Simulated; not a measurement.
# CHGa (triplet): PBE, r2SCAN, PBE0, B3LYP, wB97M-V, B2PLYP over vertical spin and charge gaps, cc-pVDZ, part 2 of 3

Gaussian basis; cc-pVDZ, all electrons in the functionals, frozen cores in the correlation of double hybrids and RPA. The steps go on from the part before.

### Step 15. PBE0, charge 1, doublet

in.yaml reads:

```yaml
crystal:
  periodic: [false, false, false]
  atoms:
    - {symbol: C, position_ang: [0.000000, 0.000000, 1.791800]}
    - {symbol: Ga, position_ang: [0.000000, 0.000000, -0.109800]}
    - {symbol: H, position_ang: [0.000000, 0.000000, -1.682000]}
basis:
  gaussian: {orbitals: cc-pVDZ}
total_charge: 1
magnetization: {spin_polarized: true, initial_magnetization: 1}
hamiltonian: {xc: {name: PBE0}}
output: {orbitals: {seedname: orbitals}}
```

Launch:

```console
$ dft run in.yaml --threads 1 --pin off --events-out ev --progress --plain --max-ram 3328MiB --backend cpu
```

What it wrote (excerpt; [...] marks lines left out):

```text
Functional definition: PBE0
  name "PBE0"
  cite "Adamo & Barone, J. Chem. Phys. 110, 6158 (1999) doi:10.1063/1.478522"
  cite "Perdew, Burke & Ernzerhof, Phys. Rev. Lett. 77, 3865 (1996) doi:10.1103/PhysRevLett.77.3865"
  parent pbe
[...]
499 factors; integrals over basis functions are off by at most 9.9e-4 eV
[...]
mean field -53407.61784974 eV, -1962.6937549943 hartree, gradient 2.9e-5 eV, S^2 1.394525; 6 other end points of the search recorded, 0 dependent functions left out
reference -53407.61787521 eV, -1962.6937559303 hartree; 19, 18 occupied and 27, 28 virtual orbitals, 499 factors
Total energy: -53407.61787521 eV, -1962.6937559303 hartree
```

Wall time 3.2 s (1 thread of AMD EPYC 7R13, shared host).

From the report: ⟨S²⟩ of the determinant 1.395 (pure doublet: 0.75). The determinant of PBE0 (⟨S²⟩ 1.39) is far from a pure spin state, so its energy mixes those of several spin states; that is harmless only where they are near-degenerate.

From charge 0, triplet: +8.739 eV.

### Step 16. PBE0, charge 1, quartet

Changes to in.yaml since step 15:

```diff
@@ -9,4 +9,4 @@
 total_charge: 1
-magnetization: {spin_polarized: true, initial_magnetization: 1}
+magnetization: {spin_polarized: true, initial_magnetization: 3}
 hamiltonian: {xc: {name: PBE0}}
-output: {orbitals: {seedname: orbitals}}
+output: {forces: true, orbitals: {seedname: orbitals}}
```

The command is unchanged.

What it wrote:

```text
Functional definition: PBE0
  name "PBE0"
  cite "Adamo & Barone, J. Chem. Phys. 110, 6158 (1999) doi:10.1063/1.478522"
  cite "Perdew, Burke & Ernzerhof, Phys. Rev. Lett. 77, 3865 (1996) doi:10.1103/PhysRevLett.77.3865"
  parent pbe
  parameter a = 0.25
  parameter kappa = 0.804
  parameter beta = 0.06672455060314922
  exchange = (1 - a)*pbe_x(kappa = kappa, mu = beta*pi^2/3) + a*exact_x
  correlation = pbe_c(beta = beta)
499 factors; integrals over basis functions are off by at most 9.9e-4 eV
mean field evaluation 1: about -53402.4373 eV, gradient 2.7e1 eV
mean field evaluation 2: about -53382.1662 eV, gradient 5.1e1 eV
mean field evaluation 4: about -53407.9373 eV, gradient 9.4e-1 eV
mean field evaluation 8: about -53407.9737 eV, gradient 3.9e-2 eV
mean field evaluation 16: about -53407.9737 eV, gradient 2.8e-5 eV
mean field -53407.97373056 eV, -1962.7068333732 hartree, gradient 2.8e-5 eV, S^2 3.752108; 0 other end points of the search recorded, 0 dependent functions left out
the calculation of the forces begins
reference -53407.97375735 eV, -1962.7068343579 hartree; 20, 17 occupied and 26, 29 virtual orbitals, 499 factors
Total energy: -53407.97375735 eV, -1962.7068343579 hartree
Atom 0 at     0.000000     0.000000     1.791800 Å, force    -0.000000     0.000000    -0.648253 eV/Å
Atom 1 at     0.000000     0.000000    -0.109800 Å, force     0.000000     0.000000     0.052739 eV/Å
Atom 2 at     0.000000     0.000000    -1.682000 Å, force    -0.000000    -0.000000     0.595515 eV/Å
Dipole moment:     0.000000    -0.000000    -0.220835 e Å
```

Wall time 1.4 s (1 thread of AMD EPYC 7R13, shared host).

From the report: ⟨S²⟩ of the determinant 3.752 (pure quartet: 3.75).

From charge 0, triplet: +8.383 eV.

### Step 17. B3LYP, charge 0, triplet

in.yaml reads:

```yaml
crystal:
  periodic: [false, false, false]
  atoms:
    - {symbol: C, position_ang: [0.000000, 0.000000, 1.791800]}
    - {symbol: Ga, position_ang: [0.000000, 0.000000, -0.109800]}
    - {symbol: H, position_ang: [0.000000, 0.000000, -1.682000]}
basis:
  gaussian: {orbitals: cc-pVDZ}
magnetization: {spin_polarized: true, initial_magnetization: 2}
hamiltonian: {xc: {name: B3LYP}}
```

The command is unchanged.

What it wrote (excerpt; [...] marks lines left out):

```text
Functional definition: B3LYP
  name "B3LYP"
  cite "Stephens, Devlin, Chabalowski & Frisch, J. Phys. Chem. 98, 11623 (1994) doi:10.1021/j100096a001"
  cite "Becke, Phys. Rev. A 38, 3098 (1988) doi:10.1103/PhysRevA.38.3098"
  cite "Lee, Yang & Parr, Phys. Rev. B 37, 785 (1988) doi:10.1103/PhysRevB.37.785"
  cite "Vosko, Wilk & Nusair, Can. J. Phys. 58, 1200 (1980) doi:10.1139/p80-159"
[...]
499 factors; integrals over basis functions are off by at most 9.9e-4 eV
[...]
mean field -53426.03980390 eV, -1963.3707493228 hartree, gradient 3.8e-5 eV, S^2 2.004024; 1 other end points of the search recorded, 0 dependent functions left out
reference -53426.03999722 eV, -1963.3707564273 hartree; 20, 18 occupied and 26, 28 virtual orbitals, 499 factors
Total energy: -53426.03999722 eV, -1963.3707564273 hartree
```

Run time: 1.3 s. Hardware: 1 thread of AMD EPYC 7R13, shared host.

From the report: ⟨S²⟩ of the determinant 2.004 (pure triplet: 2.00).

### Step 18. B3LYP, charge 0, singlet

Changes to in.yaml since step 17:

```diff
@@ -8,3 +8,3 @@
   gaussian: {orbitals: cc-pVDZ}
-magnetization: {spin_polarized: true, initial_magnetization: 2}
+magnetization: {spin_polarized: true, initial_magnetization: 0}
 hamiltonian: {xc: {name: B3LYP}}
```

Launched as before.

What it wrote (excerpt; [...] marks lines left out):

```text
Functional definition: B3LYP
  name "B3LYP"
  cite "Stephens, Devlin, Chabalowski & Frisch, J. Phys. Chem. 98, 11623 (1994) doi:10.1021/j100096a001"
  cite "Becke, Phys. Rev. A 38, 3098 (1988) doi:10.1103/PhysRevA.38.3098"
  cite "Lee, Yang & Parr, Phys. Rev. B 37, 785 (1988) doi:10.1103/PhysRevB.37.785"
  cite "Vosko, Wilk & Nusair, Can. J. Phys. 58, 1200 (1980) doi:10.1139/p80-159"
[...]
499 factors; integrals over basis functions are off by at most 9.9e-4 eV
[...]
mean field -53425.77861382 eV, -1963.3611507646 hartree, gradient 1.2e-5 eV, S^2 1.002951; 8 other end points of the search recorded, 0 dependent functions left out
reference -53425.77880381 eV, -1963.3611577465 hartree; 19, 19 occupied and 27, 27 virtual orbitals, 499 factors
Total energy: -53425.77880381 eV, -1963.3611577465 hartree
```

It took 5.5 s on 1 thread of AMD EPYC 7R13, shared host.

From the report: ⟨S²⟩ of the determinant 1.003 (pure singlet: 0.00). The determinant of B3LYP (⟨S²⟩ 1.00) is far from a pure spin state, so its energy mixes those of several spin states; that is harmless only where they are near-degenerate.

From charge 0, triplet: +0.261 eV.

### Step 19. B3LYP, charge 0, quintet

Changes to in.yaml since step 18:

```diff
@@ -8,3 +8,3 @@
   gaussian: {orbitals: cc-pVDZ}
-magnetization: {spin_polarized: true, initial_magnetization: 0}
+magnetization: {spin_polarized: true, initial_magnetization: 4}
 hamiltonian: {xc: {name: B3LYP}}
```

The command is unchanged.

What it wrote (excerpt; [...] marks lines left out):

```text
Functional definition: B3LYP
  name "B3LYP"
  cite "Stephens, Devlin, Chabalowski & Frisch, J. Phys. Chem. 98, 11623 (1994) doi:10.1021/j100096a001"
  cite "Becke, Phys. Rev. A 38, 3098 (1988) doi:10.1103/PhysRevA.38.3098"
  cite "Lee, Yang & Parr, Phys. Rev. B 37, 785 (1988) doi:10.1103/PhysRevB.37.785"
  cite "Vosko, Wilk & Nusair, Can. J. Phys. 58, 1200 (1980) doi:10.1139/p80-159"
[...]
499 factors; integrals over basis functions are off by at most 9.9e-4 eV
[...]
mean field -53422.94107736 eV, -1963.2568732231 hartree, gradient 1.1e-5 eV, S^2 6.002849; 7 other end points of the search recorded, 0 dependent functions left out
reference -53422.94127419 eV, -1963.2568804564 hartree; 21, 17 occupied and 25, 29 virtual orbitals, 499 factors
Total energy: -53422.94127419 eV, -1963.2568804564 hartree
```

It took 5.5 s on 1 thread of AMD EPYC 7R13, shared host.

From the report: ⟨S²⟩ of the determinant 6.003 (pure quintet: 6.00).

From charge 0, triplet: +3.099 eV.

### Step 20. B3LYP, charge 1, doublet

Changes to in.yaml since step 19:

```diff
@@ -8,3 +8,4 @@
   gaussian: {orbitals: cc-pVDZ}
-magnetization: {spin_polarized: true, initial_magnetization: 4}
+total_charge: 1
+magnetization: {spin_polarized: true, initial_magnetization: 1}
 hamiltonian: {xc: {name: B3LYP}}
```

Same command.

What it wrote (excerpt; [...] marks lines left out):

```text
Functional definition: B3LYP
  name "B3LYP"
  cite "Stephens, Devlin, Chabalowski & Frisch, J. Phys. Chem. 98, 11623 (1994) doi:10.1021/j100096a001"
  cite "Becke, Phys. Rev. A 38, 3098 (1988) doi:10.1103/PhysRevA.38.3098"
  cite "Lee, Yang & Parr, Phys. Rev. B 37, 785 (1988) doi:10.1103/PhysRevB.37.785"
  cite "Vosko, Wilk & Nusair, Can. J. Phys. 58, 1200 (1980) doi:10.1139/p80-159"
[...]
499 factors; integrals over basis functions are off by at most 9.9e-4 eV
[...]
mean field -53417.24449701 eV, -1963.0475277564 hartree, gradient 1.4e-5 eV, S^2 1.317190; 6 other end points of the search recorded, 0 dependent functions left out
reference -53417.24469268 eV, -1963.0475349471 hartree; 19, 18 occupied and 27, 28 virtual orbitals, 499 factors
Total energy: -53417.24469268 eV, -1963.0475349471 hartree
```

Run time: 3.3 s. Hardware: 1 thread of AMD EPYC 7R13, shared host.

From the report: ⟨S²⟩ of the determinant 1.317 (pure doublet: 0.75). The determinant of B3LYP (⟨S²⟩ 1.32) is far from a pure spin state, so its energy mixes those of several spin states; that is harmless only where they are near-degenerate.

From charge 0, triplet: +8.795 eV.

### Step 21. B3LYP, charge 1, quartet

Changes to in.yaml since step 20:

```diff
@@ -9,3 +9,3 @@
 total_charge: 1
-magnetization: {spin_polarized: true, initial_magnetization: 1}
+magnetization: {spin_polarized: true, initial_magnetization: 3}
 hamiltonian: {xc: {name: B3LYP}}
```

Same command.

What it wrote (excerpt; [...] marks lines left out):

```text
Functional definition: B3LYP
  name "B3LYP"
  cite "Stephens, Devlin, Chabalowski & Frisch, J. Phys. Chem. 98, 11623 (1994) doi:10.1021/j100096a001"
  cite "Becke, Phys. Rev. A 38, 3098 (1988) doi:10.1103/PhysRevA.38.3098"
  cite "Lee, Yang & Parr, Phys. Rev. B 37, 785 (1988) doi:10.1103/PhysRevB.37.785"
  cite "Vosko, Wilk & Nusair, Can. J. Phys. 58, 1200 (1980) doi:10.1139/p80-159"
[...]
499 factors; integrals over basis functions are off by at most 9.9e-4 eV
[...]
mean field -53417.41552157 eV, -1963.0538127930 hartree, gradient 6.3e-5 eV, S^2 3.752891; 0 other end points of the search recorded, 0 dependent functions left out
reference -53417.41571775 eV, -1963.0538200024 hartree; 20, 17 occupied and 26, 29 virtual orbitals, 499 factors
Total energy: -53417.41571775 eV, -1963.0538200024 hartree
```

It took 1.3 s on 1 thread of AMD EPYC 7R13, shared host.

From the report: ⟨S²⟩ of the determinant 3.753 (pure quartet: 3.75).

From charge 0, triplet: +8.624 eV.

### Step 22. wB97M-V, charge 0, triplet

Changes to in.yaml since step 21:

```diff
@@ -8,4 +8,4 @@
   gaussian: {orbitals: cc-pVDZ}
-total_charge: 1
-magnetization: {spin_polarized: true, initial_magnetization: 3}
-hamiltonian: {xc: {name: B3LYP}}
+magnetization: {spin_polarized: true, initial_magnetization: 2}
+hamiltonian: {xc: {name: wB97M-V}}
+output: {orbitals: {seedname: orbitals}}
```

The command is unchanged.

What it wrote (excerpt; [...] marks lines left out):

```text
Functional definition: wB97M-V
  name "wB97M-V"
  cite "Mardirossian & Head-Gordon, J. Chem. Phys. 144, 214110 (2016) doi:10.1063/1.4952647"
  cite "Becke, J. Chem. Phys. 107, 8554 (1997) doi:10.1063/1.475007"
  cite "Vydrov & Van Voorhis, J. Chem. Phys. 133, 244103 (2010) doi:10.1063/1.3521275"
  # Of w^i u^j: cxij and so on, Table III.
[...]
  gx(w, u) = 1 - cx + cx01*u + cx10*w
[...]
499 factors; integrals over basis functions are off by at most 9.9e-4 eV
140 factors; integrals over basis functions are off by at most 1.9e-5 eV
[...]
mean field -53421.19053018 eV, -1963.1925418006 hartree, gradient 6.5e-5 eV, S^2 2.007631; 1 other end points of the search recorded, 0 dependent functions left out
reference -53421.19056606 eV, -1963.1925431193 hartree; 20, 18 occupied and 26, 28 virtual orbitals, 499 factors
Total energy: -53421.19056606 eV, -1963.1925431193 hartree
```

It took 4.7 s on 1 thread of AMD EPYC 7R13, shared host.

From the report: ⟨S²⟩ of the determinant 2.008 (pure triplet: 2.00).

### Step 23. wB97M-V, charge 0, singlet

Changes to in.yaml since step 22:

```diff
@@ -8,4 +8,4 @@
   gaussian: {orbitals: cc-pVDZ}
-magnetization: {spin_polarized: true, initial_magnetization: 2}
+magnetization: {spin_polarized: true, initial_magnetization: 0}
 hamiltonian: {xc: {name: wB97M-V}}
-output: {orbitals: {seedname: orbitals}}
+output: {forces: true, orbitals: {seedname: orbitals}}
```

Same command.

What it wrote:

```text
Functional definition: wB97M-V
  name "wB97M-V"
  cite "Mardirossian & Head-Gordon, J. Chem. Phys. 144, 214110 (2016) doi:10.1063/1.4952647"
  cite "Becke, J. Chem. Phys. 107, 8554 (1997) doi:10.1063/1.475007"
  cite "Vydrov & Van Voorhis, J. Chem. Phys. 133, 244103 (2010) doi:10.1063/1.3521275"
  # Of w^i u^j: cxij and so on, Table III.
  parameter omega = 0.3/bohr
  parameter cx = 0.15
  parameter cx01 = 1.007
  parameter cx10 = 0.259
  parameter css00 = 0.443
  parameter css04 = -1.437
  parameter css10 = -4.535
  parameter css20 = -3.390
  parameter css43 = 4.278
  parameter cos00 = 1.000
  parameter cos10 = 1.358
  parameter cos20 = 2.924
  parameter cos21 = -8.812
  parameter cos60 = -1.390
  parameter cos61 = 9.142
  parameter b = 6.0
  parameter c = 0.01
  gx(w, u) = 1 - cx + cx01*u + cx10*w
  gss(w, u) = css00 + css04*u^4 + css10*w + css20*w^2 + css43*w^4*u^3
  gos(w, u) = cos00 + cos10*w + (cos20 + cos21*u)*w^2 + (cos60 + cos61*u)*w^6
  exchange = spin_sum(e_x_unif_sr(omega)*gx(b97_w, b97_u_x)) + cx*exact_x_sr(omega) + exact_x_lr(omega)
  correlation = spin_sum(e_c_pw_mod_same_spin*gss(b97_w, b97_u_same))
      + integral(e_c_pw_mod_opposite_spin*gos(b97_w_opposite, b97_u_opposite)) + vv10(b, c)
499 factors; integrals over basis functions are off by at most 9.9e-4 eV
140 factors; integrals over basis functions are off by at most 1.9e-5 eV
mean field evaluation 1: about -53418.2987 eV, gradient 1.6e1 eV
mean field evaluation 2: about -53417.6407 eV, gradient 1.9e1 eV
mean field evaluation 4: about -53420.1863 eV, gradient 4.4e-1 eV
mean field evaluation 8: about -53420.2019 eV, gradient 7.6e-2 eV
mean field evaluation 16: about -53420.2022 eV, gradient 5.5e-6 eV
mean field evaluation 32: about -53419.9663 eV, gradient 2.1e0 eV
mean field evaluation 64: about -53420.6382 eV, gradient 1.6e0 eV
mean field -53420.77452334 eV, -1963.1772538311 hartree, gradient 2.3e-5 eV, S^2 1.001325; 6 other end points of the search recorded, 0 dependent functions left out
the calculation of the forces begins
reference -53420.77455966 eV, -1963.1772551659 hartree; 19, 19 occupied and 27, 27 virtual orbitals, 499 factors
Total energy: -53420.77455966 eV, -1963.1772551659 hartree
Atom 0 at     0.000000     0.000000     1.791800 Å, force     0.000000    -0.000000    -0.181201 eV/Å
Atom 1 at     0.000000     0.000000    -0.109800 Å, force    -0.000000     0.000000    -0.021373 eV/Å
Atom 2 at     0.000000     0.000000    -1.682000 Å, force    -0.000000    -0.000000     0.202574 eV/Å
Dipole moment:     0.000000    -0.000000    -0.672872 e Å
```

Run time: 14 s. Hardware: 1 thread of AMD EPYC 7R13, shared host.

From the report: ⟨S²⟩ of the determinant 1.001 (pure singlet: 0.00). The determinant of wB97M-V (⟨S²⟩ 1.00) is far from a pure spin state, so its energy mixes those of several spin states; that is harmless only where they are near-degenerate.

From charge 0, triplet: +0.416 eV.

### Step 24. wB97M-V, charge 0, quintet

Changes to in.yaml since step 23:

```diff
@@ -8,3 +8,3 @@
   gaussian: {orbitals: cc-pVDZ}
-magnetization: {spin_polarized: true, initial_magnetization: 0}
+magnetization: {spin_polarized: true, initial_magnetization: 4}
 hamiltonian: {xc: {name: wB97M-V}}
```

The command is unchanged.

What it wrote:

```text
Functional definition: wB97M-V
  name "wB97M-V"
  cite "Mardirossian & Head-Gordon, J. Chem. Phys. 144, 214110 (2016) doi:10.1063/1.4952647"
  cite "Becke, J. Chem. Phys. 107, 8554 (1997) doi:10.1063/1.475007"
  cite "Vydrov & Van Voorhis, J. Chem. Phys. 133, 244103 (2010) doi:10.1063/1.3521275"
  # Of w^i u^j: cxij and so on, Table III.
  parameter omega = 0.3/bohr
  parameter cx = 0.15
  parameter cx01 = 1.007
  parameter cx10 = 0.259
  parameter css00 = 0.443
  parameter css04 = -1.437
  parameter css10 = -4.535
  parameter css20 = -3.390
  parameter css43 = 4.278
  parameter cos00 = 1.000
  parameter cos10 = 1.358
  parameter cos20 = 2.924
  parameter cos21 = -8.812
  parameter cos60 = -1.390
  parameter cos61 = 9.142
  parameter b = 6.0
  parameter c = 0.01
  gx(w, u) = 1 - cx + cx01*u + cx10*w
  gss(w, u) = css00 + css04*u^4 + css10*w + css20*w^2 + css43*w^4*u^3
  gos(w, u) = cos00 + cos10*w + (cos20 + cos21*u)*w^2 + (cos60 + cos61*u)*w^6
  exchange = spin_sum(e_x_unif_sr(omega)*gx(b97_w, b97_u_x)) + cx*exact_x_sr(omega) + exact_x_lr(omega)
  correlation = spin_sum(e_c_pw_mod_same_spin*gss(b97_w, b97_u_same))
      + integral(e_c_pw_mod_opposite_spin*gos(b97_w_opposite, b97_u_opposite)) + vv10(b, c)
499 factors; integrals over basis functions are off by at most 9.9e-4 eV
140 factors; integrals over basis functions are off by at most 1.9e-5 eV
mean field evaluation 1: about -53416.9816 eV, gradient 1.1e1 eV
mean field evaluation 2: about -53417.5311 eV, gradient 7.1e0 eV
mean field evaluation 4: about -53417.8753 eV, gradient 2.6e-1 eV
mean field evaluation 8: about -53417.8905 eV, gradient 4.8e-2 eV
mean field evaluation 16: about -53417.8906 eV, gradient 5.6e-5 eV
mean field evaluation 32: about -53418.2534 eV, gradient 2.3e-3 eV
mean field -53418.25338724 eV, -1963.0846037883 hartree, gradient 8.5e-6 eV, S^2 6.002525; 4 other end points of the search recorded, 0 dependent functions left out
the calculation of the forces begins
reference -53418.25342136 eV, -1963.0846050423 hartree; 21, 17 occupied and 25, 29 virtual orbitals, 499 factors
Total energy: -53418.25342136 eV, -1963.0846050423 hartree
Atom 0 at     0.000000     0.000000     1.791800 Å, force     0.000000     0.000000     1.199175 eV/Å
Atom 1 at     0.000000     0.000000    -0.109800 Å, force    -0.000000     0.000000    -2.118001 eV/Å
Atom 2 at     0.000000     0.000000    -1.682000 Å, force    -0.000000    -0.000000     0.918827 eV/Å
Dipole moment:     0.000000    -0.000000    -0.087443 e Å
```

Run time: 13 s. Hardware: 1 thread of AMD EPYC 7R13, shared host.

From the report: ⟨S²⟩ of the determinant 6.003 (pure quintet: 6.00).

From charge 0, triplet: +2.937 eV.

### Step 25. wB97M-V, charge 1, doublet

Changes to in.yaml since step 24:

```diff
@@ -8,4 +8,5 @@
   gaussian: {orbitals: cc-pVDZ}
-magnetization: {spin_polarized: true, initial_magnetization: 4}
+total_charge: 1
+magnetization: {spin_polarized: true, initial_magnetization: 1}
 hamiltonian: {xc: {name: wB97M-V}}
-output: {forces: true, orbitals: {seedname: orbitals}}
+output: {orbitals: {seedname: orbitals}}
```

Same command.

What it wrote (excerpt; [...] marks lines left out):

```text
Functional definition: wB97M-V
  name "wB97M-V"
  cite "Mardirossian & Head-Gordon, J. Chem. Phys. 144, 214110 (2016) doi:10.1063/1.4952647"
  cite "Becke, J. Chem. Phys. 107, 8554 (1997) doi:10.1063/1.475007"
  cite "Vydrov & Van Voorhis, J. Chem. Phys. 133, 244103 (2010) doi:10.1063/1.3521275"
  # Of w^i u^j: cxij and so on, Table III.
[...]
  gx(w, u) = 1 - cx + cx01*u + cx10*w
[...]
499 factors; integrals over basis functions are off by at most 9.9e-4 eV
140 factors; integrals over basis functions are off by at most 1.9e-5 eV
[...]
mean field -53412.48520004 eV, -1962.8726268186 hartree, gradient 1.4e-5 eV, S^2 1.013268; 6 other end points of the search recorded, 0 dependent functions left out
reference -53412.48523669 eV, -1962.8726281655 hartree; 19, 18 occupied and 27, 28 virtual orbitals, 499 factors
Total energy: -53412.48523669 eV, -1962.8726281655 hartree
```

It took 11 s on 1 thread of AMD EPYC 7R13, shared host.

From the report: ⟨S²⟩ of the determinant 1.013 (pure doublet: 0.75).

From charge 0, triplet: +8.705 eV.

(Part 2 of 3 ends here.)
